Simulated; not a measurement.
# Al2Ru: element swaps in one structure, part 3 of 4

What happens to the structure of Al2Ru under Ru → Si; Al → Si, Ru → Mo? Each swap replaces an element on all its sites; cell and atoms are relaxed again.

DFT r2SCAN, scalar-relativistic, plane waves, PAW.

## 8. Coarse relaxation (Si2Mo)

input.yaml reads:

```yaml
crystal:
  lattice:
    - [-1.5284610442, 1.5284610442, 4.1347118266]
    - [1.5284610442, -1.5284610442, 4.1347118266]
    - [1.5284610442, 1.5284610442, -4.1347118266]
  atoms:
    - { symbol: Si, position: [0.6590940354, 0.6590940354, 0.0] }
    - { symbol: Si, position: [0.3409059646, 0.3409059646, 0.0] }
    - { symbol: Mo, position: [0.0, 0.0, 0.0] }
basis:
  ecutwfc: 500
kpoints:
  mp_grid: { grid: [10, 10, 10] }
hamiltonian:
  xc: r2scan
scf:
  occupations: { method: gaussian, width: 0.1 }
output:
  forces: true
  stress: true
  eigenvalues: true
relax:
  adjacent_minimum: "off"
  f_tol: 0.05
  max_steps: 60
  cell: { stress_tol: 0.5 }
```

The run is started by

```
dft run input.yaml --threads 1 --pin off --max-ram 2560MiB --backend cpu --events-out ev --progress --plain --runs-dir out
```

The program printed:

```text
Warning: RAYON_NUM_THREADS=1 ignored (pool sized by the plan → 1); use --threads N
basis.fft_grid_basis auto: the FFT boxes are laid along the combinations [[1, 0, 1], [0, 1, 1], [0, 0, 1]] of the cell's own vectors, 3.057, 3.057 and 4.666 Å long. The dense box has 24×24×36 points. Along the cell's own vectors, as sized, it would have 36×36×36, 2.25 times as many. Of the 16 symmetry operations that the crystal satisfies within crystal.symmetry.tolerance (time reversal apart; of a slab, those that keep its plane) the dense box along the cell's own vectors carries 16, and the one as laid loses 12 of those. basis.fft_grid_basis: typed keeps the cell's own vectors: state it where this run's energies or levels are differenced outside the engine with another run's, or held beside a run that keeps those vectors.
Engine: dft, aarch64-unknown-linux-gnu
Pseudopotentials: kind: paw
Pseudopotential: Si, paw, valence charge 4, recommended cutoff 500 eV (meta_gga), Si.paw
Pseudopotential: Mo, paw, valence charge 14, recommended cutoff 500 eV (meta_gga), Mo.paw
Functional definition: r2SCAN
  parameter k0 = 0.174
  parameter k1 = 0.065
  parameter a1 = 4.9479
  exchange = r2scan_x(k0 = k0, k1 = k1, a1 = a1)
  correlation = r2scan_c
Crystal: 3 atoms, lattice volume = 38.638 Å³
Basis set: ecut = 500 eV, 995 PW (Γ), FFT grids on a1+a3, a2+a3, a3, exchange–correlation on 96×96×144 points (64 copies of the dense FFT grid, shifted against one another)
Bands: 15, of which v1, the nominal top of the filled ones, is band 11 counted from 1 (10 counted from 0)
Symmetry: 16 space group operations
Space group: I4/mmm (ITA 139), of the structure as read, at distance tolerance 3.4e-5 Å
k-points: 102 of 1000
Non-local potential: Si, projectors of the file, l = 0: 2, l = 1: 2, l = 2: 2
Non-local potential: Mo, projectors of the file, l = 0: 3, l = 1: 2, l = 2: 2, l = 3: 1
PAW form: soft (Blöchl's): semilocal exchange-correlation on the pseudo side does not see the compensation charge
PAW frozen core: Si, regenerated for the run's functional (the file was generated under x = pbe(κ = 0.804, μ = 0.2195149727645171), c = pbe(β = 0.06672455060314922))
PAW frozen core: Mo, regenerated for the run's functional (the file was generated under x = pbe(κ = 0.804, μ = 0.2195149727645171), c = pbe(β = 0.06672455060314922))
PAW one-centre angular grid: Si, 302 points (default); XC on 160 Gauss nodes
PAW one-centre angular grid: Mo, 590 points (default); XC on 160 Gauss nodes
Initial density: superposition of atomic densities (neutral atoms: chi_scale 0, normalization atom), corrected by the library's trained network
Initial wavefunctions: pseudopotential atomic-orbital guess
Functional: x = r2scan, c = r2scan; τ floored in thin density (d = 2e-4 eV/Å³)
SCF iter   1: F=—  HF=-6246.716042 eV  |F-HF|=—  |Δ(HF+E_count)|=         —  Δρ=8.55e-3  dr2=1.78e-2  dr2_τ=4.01e-2  ethr=1.77e-3  ⟨swp⟩=5.2  Hψ=8471  notcnv=0
preconditioner: auto → Kerker (q_TF=auto, 2.484 Å⁻¹)  [metal: Δε(μ)=0.020 eV  Ē_g=8.444 eV  σ=0.100 eV  W_gap=0.11  n_scr=10 (ndim 8)  ℏωp=22.4 eV  f_vac=0.000  D(μ)=0.65/eV (n_scr^D=2)]
SCF iter   2: F=—  HF=-6246.753118 eV  |F-HF|=—  |Δ(HF+E_count)|=   3.71e-2  Δρ=5.61e-3  dr2=8.28e-3  dr2_τ=1.11e-4  ethr=8.11e-5  ⟨swp⟩=2.0  Hψ=3459  notcnv=0  defer=5
SCF iter   3: F=—  HF=-6246.752487 eV  |F-HF|=—  |Δ(HF+E_count)|=   6.31e-4  Δρ=6.23e-4  dr2=6.32e-5  dr2_τ=1.91e-5  ethr=3.76e-5  ⟨swp⟩=2.8  Hψ=2756  notcnv=0  defer=5
SCF iter   4: F=—  HF=-6246.752583 eV  |F-HF|=—  |Δ(HF+E_count)|=   9.63e-5  Δρ=2.16e-4  dr2=1.64e-5  dr2_τ=5.01e-7  ethr=2.87e-7  ⟨swp⟩=2.0  Hψ=2273  notcnv=0  defer=5
SCF iter   5: F=—  HF=-6246.752586 eV  |F-HF|=—  |Δ(HF+E_count)|=   3.06e-6  Δρ=4.69e-5  dr2=5.67e-7  dr2_τ=8.27e-8  ethr=7.46e-8  ⟨swp⟩=2.0  Hψ=2143  notcnv=0  defer=5
SCF iter   6: F=—  HF=-6246.752587 eV  |F-HF|=—  |Δ(HF+E_count)|=   1.22e-6  Δρ=1.77e-5  dr2=1.47e-7  dr2_τ=1.85e-8  ethr=4.55e-10  ⟨swp⟩=6.3  Hψ=7513  notcnv=0
SCF iter   7: F=-6246.752587 eV  HF=-6246.752587 eV  |F-HF|=1.38e-8  |Δ(HF+E_count)|=   1.53e-7  Δρ=6.98e-6  dr2=1.83e-8  dr2_τ=2.14e-9  ethr=4.55e-10  ⟨swp⟩=5.1  Hψ=6055  notcnv=0
SCF 1 converged in 7 iterations: F = -6246.752587 eV  dr2 = 1.83e-8
relax step   1: F+E_penalty+E_count = -6246.75258747 eV  Δ(F+E_penalty+E_count) = +0.000e0 eV  max|allowed force component| = 7.250e-1 eV/Å  Δτ_max = 0.0000 Å  P = +10.299 GPa  Ω = 38.638 Å³  (7 SCF iters, dr2 threshold 1.00e-7 eV, accepted)
Crystal: 3 atoms, lattice volume = 39.977 Å³
Basis set: ecut = 500 eV, 1031 PW (Γ), FFT grids on a1+a3, a2+a3, a3, exchange–correlation on 96×96×144 points (64 copies of the dense FFT grid, shifted against one another)
Initial density: handed on by an earlier stage of this run
Initial wavefunctions: those handed on with the density
iter 1 solved again at ethr=4.68e-4 eV; its pass at ethr=3.10e-3 eV (dr2=1.03e-1 eV) is discarded
SCF iter   1: F=—  HF=-6247.043586 eV  |F-HF|=—  |Δ(HF+E_count)|=         —  Δρ=1.15e-2  dr2=1.03e-1  dr2_τ=1.56e-1  ethr=4.68e-4  ⟨swp⟩=1.0  Hψ=11053  notcnv=0
preconditioner: auto → none  [insulator: Δε(μ)=0.191 eV  Ē_g=8.284 eV  σ=0.100 eV  W_gap=0.77  n_scr=10 (ndim 8)  ℏωp=22.0 eV  f_vac=0.000  D(μ)=0.19/eV (n_scr^D=0)  ε∞_Penn≈8.0]
SCF iter   2: F=—  HF=-6247.151727 eV  |F-HF|=—  |Δ(HF+E_count)|=   1.08e-1  Δρ=9.56e-3  dr2=7.89e-2  dr2_τ=6.87e-3  ethr=4.68e-4  ⟨swp⟩=2.0  Hψ=2828  notcnv=0
SCF iter   3: F=—  HF=-6247.136489 eV  |F-HF|=—  |Δ(HF+E_count)|=   1.52e-2  Δρ=2.87e-3  dr2=3.60e-3  dr2_τ=8.61e-4  ethr=3.59e-4  ⟨swp⟩=2.2  Hψ=2688  notcnv=0
SCF iter   4: F=—  HF=-6247.136162 eV  |F-HF|=—  |Δ(HF+E_count)|=   3.28e-4  Δρ=1.17e-3  dr2=2.81e-4  dr2_τ=3.17e-5  ethr=1.64e-5  ⟨swp⟩=2.2  Hψ=2201  notcnv=0
SCF iter   5: F=—  HF=-6247.136342 eV  |F-HF|=—  |Δ(HF+E_count)|=   1.80e-4  Δρ=1.77e-4  dr2=6.00e-6  dr2_τ=6.17e-7  ethr=1.28e-6  ⟨swp⟩=2.5  Hψ=2587  notcnv=0
SCF iter   6: F=—  HF=-6247.136350 eV  |F-HF|=—  |Δ(HF+E_count)|=   8.07e-6  Δρ=2.69e-5  dr2=3.15e-7  dr2_τ=2.89e-8  ethr=2.73e-8  ⟨swp⟩=2.1  Hψ=2467  notcnv=0
SCF iter   7: F=-6247.136350 eV  HF=-6247.136350 eV  |F-HF|=1.33e-8  |Δ(HF+E_count)|=   1.48e-7  Δρ=5.78e-6  dr2=1.42e-8  dr2_τ=1.23e-9  ethr=1.36e-9  ⟨swp⟩=5.0  Hψ=6867  notcnv=0
SCF 2 converged in 7 iterations: F = -6247.136350 eV  dr2 = 1.42e-8
relax step   2: F+E_penalty+E_count = -6247.13635045 eV  Δ(F+E_penalty+E_count) = -3.838e-1 eV  max|allowed force component| = 3.188e-1 eV/Å  Δτ_max = 0.0279 Å  P = +0.794 GPa  Ω = 39.977 Å³  energy of the carried Pulay correction = -2.748e-4 eV  (7 SCF iters, dr2 threshold 3.00e-7 eV, accepted)
Crystal: 3 atoms, lattice volume = 40.040 Å³
Basis set: ecut = 500 eV, 1023 PW (Γ), FFT grids on a1+a3, a2+a3, a3, exchange–correlation on 96×96×144 points (64 copies of the dense FFT grid, shifted against one another)
iter 1 solved again at ethr=1.31e-5 eV; its pass at ethr=3.10e-3 eV (dr2=2.89e-3 eV) is discarded
SCF iter   1: F=—  HF=-6247.142568 eV  |F-HF|=—  |Δ(HF+E_count)|=         —  Δρ=1.89e-3  dr2=2.84e-3  dr2_τ=2.53e-3  ethr=1.31e-5  ⟨swp⟩=1.6  Hψ=9322  notcnv=0
preconditioner: auto → none  [insulator: Δε(μ)=0.257 eV  Ē_g=8.272 eV  σ=0.100 eV  W_gap=0.72  n_scr=10 (ndim 8)  ℏωp=22.0 eV  f_vac=0.000  D(μ)=0.17/eV (n_scr^D=0)  ε∞_Penn≈8.0]
SCF iter   2: F=—  HF=-6247.144095 eV  |F-HF|=—  |Δ(HF+E_count)|=   1.53e-3  Δρ=1.42e-3  dr2=1.68e-3  dr2_τ=1.63e-4  ethr=1.29e-5  ⟨swp⟩=2.0  Hψ=2417  notcnv=0
SCF iter   3: F=—  HF=-6247.143786 eV  |F-HF|=—  |Δ(HF+E_count)|=   3.09e-4  Δρ=5.16e-4  dr2=1.45e-4  dr2_τ=2.67e-5  ethr=7.64e-6  ⟨swp⟩=2.2  Hψ=2132  notcnv=0
SCF iter   4: F=—  HF=-6247.143767 eV  |F-HF|=—  |Δ(HF+E_count)|=   1.82e-5  Δρ=2.06e-4  dr2=9.73e-6  dr2_τ=4.48e-7  ethr=6.58e-7  ⟨swp⟩=2.2  Hψ=2080  notcnv=0
SCF iter   5: F=-6247.143772 eV  HF=-6247.143772 eV  |F-HF|=1.10e-7  |Δ(HF+E_count)|=   4.47e-6  Δρ=3.15e-5  dr2=2.02e-7  dr2_τ=1.25e-8  ethr=1.36e-9  ⟨swp⟩=4.1  Hψ=7733  notcnv=0
SCF 3 converged in 5 iterations: F = -6247.143772 eV  dr2 = 2.02e-7
relax step   3: F+E_penalty+E_count = -6247.14377199 eV  Δ(F+E_penalty+E_count) = -7.422e-3 eV  max|allowed force component| = 1.212e-1 eV/Å  Δτ_max = 0.0112 Å  P = +0.411 GPa  Ω = 40.040 Å³  energy of the carried Pulay correction = -2.874e-4 eV  (5 SCF iters, dr2 threshold 3.00e-7 eV, accepted)
Crystal: 3 atoms, lattice volume = 40.118 Å³
iter 1 solved again at ethr=4.04e-7 eV; its pass at ethr=3.10e-3 eV (dr2=8.89e-5 eV) is discarded
SCF iter   1: F=—  HF=-6247.144484 eV  |F-HF|=—  |Δ(HF+E_count)|=         —  Δρ=5.59e-4  dr2=9.75e-5  dr2_τ=2.38e-4  ethr=4.04e-7  ⟨swp⟩=2.4  Hψ=9384  notcnv=0
preconditioner: auto → none  [insulator: Δε(μ)=0.242 eV  Ē_g=8.250 eV  σ=0.100 eV  W_gap=0.74  n_scr=10 (ndim 8)  ℏωp=21.9 eV  f_vac=0.000  D(μ)=0.18/eV (n_scr^D=0)  ε∞_Penn≈8.1]
SCF iter   2: F=—  HF=-6247.144669 eV  |F-HF|=—  |Δ(HF+E_count)|=   1.85e-4  Δρ=3.19e-4  dr2=5.06e-5  dr2_τ=3.80e-6  ethr=4.04e-7  ⟨swp⟩=2.0  Hψ=2423  notcnv=0
SCF iter   3: F=—  HF=-6247.144666 eV  |F-HF|=—  |Δ(HF+E_count)|=   2.68e-6  Δρ=2.29e-4  dr2=2.75e-5  dr2_τ=3.49e-6  ethr=2.30e-7  ⟨swp⟩=2.2  Hψ=2255  notcnv=0
SCF iter   4: F=—  HF=-6247.144663 eV  |F-HF|=—  |Δ(HF+E_count)|=   3.80e-6  Δρ=5.35e-5  dr2=4.58e-7  dr2_τ=4.07e-8  ethr=1.25e-7  ⟨swp⟩=2.2  Hψ=1948  notcnv=0
SCF iter   5: F=-6247.144663 eV  HF=-6247.144663 eV  |F-HF|=4.56e-9  |Δ(HF+E_count)|=   2.36e-7  Δρ=1.32e-5  dr2=3.80e-8  dr2_τ=2.08e-9  ethr=1.36e-9  ⟨swp⟩=5.0  Hψ=6715  notcnv=0
SCF 4 converged in 5 iterations: F = -6247.144663 eV  dr2 = 3.80e-8
relax step   4: F+E_penalty+E_count = -6247.14466284 eV  Δ(F+E_penalty+E_count) = -8.909e-4 eV  max|allowed force component| = 2.070e-2 eV/Å  Δτ_max = 0.0068 Å  P = -0.243 GPa  Ω = 40.118 Å³  energy of the carried Pulay correction = -3.033e-4 eV  (5 SCF iters, dr2 threshold 3.00e-7 eV, accepted)
Initial wavefunctions: pseudopotential atomic-orbital guess (no wavefunctions were taken with the density)
iter 1 solved again at ethr=4.34e-8 eV; its pass at ethr=3.10e-3 eV (dr2=9.55e-6 eV) is discarded
SCF iter   1: F=—  HF=-6247.144988 eV  |F-HF|=—  |Δ(HF+E_count)|=         —  Δρ=2.77e-4  dr2=1.93e-6  dr2_τ=1.20e-5  ethr=4.34e-8  ⟨swp⟩=3.6  Hψ=13093  notcnv=0
preconditioner: auto → none  [insulator: Δε(μ)=0.243 eV  Ē_g=8.251 eV  σ=0.100 eV  W_gap=0.74  n_scr=10 (ndim 8)  ℏωp=21.9 eV  f_vac=0.000  D(μ)=0.18/eV (n_scr^D=0)  ε∞_Penn≈8.1]
SCF iter   2: F=—  HF=-6247.145044 eV  |F-HF|=—  |Δ(HF+E_count)|=   5.61e-5  Δρ=1.38e-4  dr2=7.79e-7  dr2_τ=2.07e-6  ethr=8.79e-9  ⟨swp⟩=2.2  Hψ=2283  notcnv=0
SCF iter   3: F=—  HF=-6247.145060 eV  |F-HF|=—  |Δ(HF+E_count)|=   1.61e-5  Δρ=6.54e-5  dr2=7.68e-7  dr2_τ=4.74e-7  ethr=3.54e-9  ⟨swp⟩=2.0  Hψ=2541  notcnv=0
SCF iter   4: F=—  HF=-6247.145064 eV  |F-HF|=—  |Δ(HF+E_count)|=   3.32e-6  Δρ=1.24e-5  dr2=1.47e-8  dr2_τ=1.13e-8  ethr=3.49e-9  ⟨swp⟩=2.0  Hψ=1973  notcnv=0
SCF iter   5: F=-6247.145064 eV  HF=-6247.145064 eV  |F-HF|=3.47e-10  |Δ(HF+E_count)|=   9.96e-8  Δρ=1.58e-6  dr2=3.58e-10  dr2_τ=1.36e-10  ethr=1.36e-11  ⟨swp⟩=4.7  Hψ=5324  notcnv=0
SCF 5 converged in 5 iterations: F = -6247.145064 eV  dr2 = 3.58e-10
relax step   5: F+E_penalty+E_count = -6247.14506386 eV  Δ(F+E_penalty+E_count) = -4.010e-4 eV  max|allowed force component| = 2.037e-2 eV/Å  Δτ_max = 0.0000 Å  P = -0.238 GPa  Ω = 40.118 Å³  stress off target by 4.55e-1 GPa  SCF on the basis re-selected at this cell (its energy is not comparable with the rows above)  (5 SCF iters)
basis re-selected at this cell: Δ(F+E_penalty+E_count) = -4.010e-4 eV, ΔP = +0.004 GPa vs the last step (what re-selecting the basis moved, of the pressure what is left beyond the Pulay correction that the steps carried, after the strain that the cell walked since its last selection, with what the two solves' SCF thresholds leave and, on support functions, any second-order correction that the steps lacked; it is no measure of the basis error at this ecutwfc). This SCF's stress stands 4.55e-1 GPa from its target on what of the cell is left free (relax.cell.stress_tol is 5.00e-1 GPa) and its largest allowed force component is 2.04e-2 eV/Å (relax.f_tol is 5.00e-2 eV/Å): within both
SCF converged after 5 iterations
Free energy (F): -6247.145064 eV
Harris-Foulkes:  -6247.145064 eV  (|F-HF|=3.47e-10)
Internal energy: -6247.144158 eV  (E = F + TS)
E sigma→0 (E₀):  -6247.144611 eV
Entropy (-TS):   -0.000906 eV (-0.302 meV/atom)
Fermi energy:    15.950007 eV
--- Per-component energies (eV) ---
  E_band       = -60.509989
  E_kinetic    = 530.650402
  E_local      = -1143.843632  (includes V_loc(G=0)·N_el)
  E_nonlocal   = 190.119446
  E_hartree    = 426.961996
  E_xc         = -286.040374
  E_vxc        = -363.222095  (∫ρ·V_xc dr)
  E_paw        = -4256.255427  (= ΣΔE_a)
  E_vpaw       = -149.714391  (= ΣTr[D̂ρ^β])
  E_aug_tail   = 0.000017  (compensation charges beyond the density's cutoff)
  E_vtau       = 21.576081  (kinetic-family band-sum trace: ∫τ·v_τ [+ j·A + Jᵃ·Aᵃ] dr)
  E_ewald      = -1708.362516
  E_core_change = -0.374070  (= ΣΔE_core)
  E_smearing   = -0.000906  (= −TS)
  E_closure    = -0.000000  (closes the sum)
  Σ components = -6247.145064   (vs F -6247.145064, Δ=0.00e0)
--- Forces (eV/Å), atoms counted from 1 ---
  atom   1  Si    -0.00000000     0.00000000    -0.02037346
  atom   2  Si     0.00000000    -0.00000000     0.02037346
  atom   3  Mo    -0.00000000     0.00000000     0.00000000
  max |Σ_I F_I| component: 1.39e-17 eV/Å
--- Stress (GPa, compression-positive) ---
       -0.129896       0.000000      -0.000000
        0.000000      -0.129896       0.000000
        0.000000      -0.000000      -0.454616
  P = ⅓ Tr σ = -0.2381 GPa (-2.381 kbar)
--- Band table (eV; the first three rows and the last of 102) ---
  k-point 0: bands = ["-46.6189", "-20.0475", "-19.9550", "-19.9550", "1.8302", "9.2477", "12.5481", "12.9085", "13.2142", "13.2142", "16.3621", "19.4181", "19.4865", "19.6805", "19.6805"]
  k-point 1: bands = ["-46.6150", "-20.0421", "-19.9813", "-19.9773", "2.1573", "9.5273", "11.6509", "12.4623", "12.9835", "14.1685", "15.2460", "18.7264", "19.5365", "19.8433", "19.8771"]
  k-point 2: bands = ["-46.6049", "-20.0461", "-20.0354", "-20.0283", "3.0888", "10.0893", "10.8693", "11.0997", "13.2430", "13.5015", "14.5345", "18.7036", "19.6395", "20.0168", "20.0228"]
  k-point 101: bands = ["-46.6182", "-20.0765", "-19.9570", "-19.9570", "3.8777", "5.3143", "12.3836", "13.7592", "15.4051", "15.4051", "15.4572", "15.4572", "16.5069", "21.1723", "21.8098"]
--- Relaxed structure (4 steps of the walk, 4 accepted, 1 SCFs on fresh bases) ---
  F+E_penalty+E_count = -6247.14506386 eV   max|allowed force component| = 2.037e-2 eV/Å   (the final SCF, on the basis selected at the relaxed cell)
  cell:  # Å, volume = 40.1184 Å³
    - [-1.6013114975940714, 1.6013114975940714, 3.911401620103593]
    - [1.6013114975940714, -1.6013114975940714, 3.911401620103593]
    - [1.6013114975940714, 1.6013114975940714, -3.911401620103593]
  atoms:
    - { symbol: Si, position: [0.6646429536381259, 0.6646429536381259, 1.4466757951224436e-33] }
    - { symbol: Si, position: [0.33535704636187386, 0.33535704636187386, 1.5376016323499078e-33] }
    - { symbol: Mo, position: [2.797008270027012e-19, 2.797008270026994e-19, -2.662501678713532e-33] }
```

Run time: 43 s. Hardware: 1 thread of Arm Neoverse V2, shared host; peak memory 0.46 GiB.

The steps of the relaxation:

```
step  E - E(step 1) (eV/cell)  largest force component (eV/Å)  pressure (GPa)  volume (Å³)
   1                   0.0000                          0.7250           10.30        38.64
   2                  -0.3838                          0.3188            0.79        39.98
   3                  -0.3912                          0.1212            0.41        40.04
   4                  -0.3921                          0.0207           -0.24        40.12
   5                  -0.3925                          0.0204           -0.24        40.12
```

Step 1 is the start. Step 5 repeats the geometry before it on a plane-wave basis chosen anew for that cell, so its energy need not be comparable with the rows above.

Lengths and angles in the start's conventional setting:

|  | before | after | change |
| --- | --- | --- | --- |
| a (Å) | 3.057 | 3.203 | +4.8 % |
| b (Å) | 3.057 | 3.203 | +4.8 % |
| c (Å) | 8.269 | 7.823 | -5.4 % |
| volume (Å³/atom) | 12.88 | 13.37 | +3.8 % |
| shortest distance (Å) | 2.530 | 2.576 | +1.8 % |
| space group (0.01 Å) | I4/mmm | I4/mmm | same |

Forces and stress were held to the start's 16 operations: a distortion of lower symmetry was not tested.

[end of part 3 of 4]
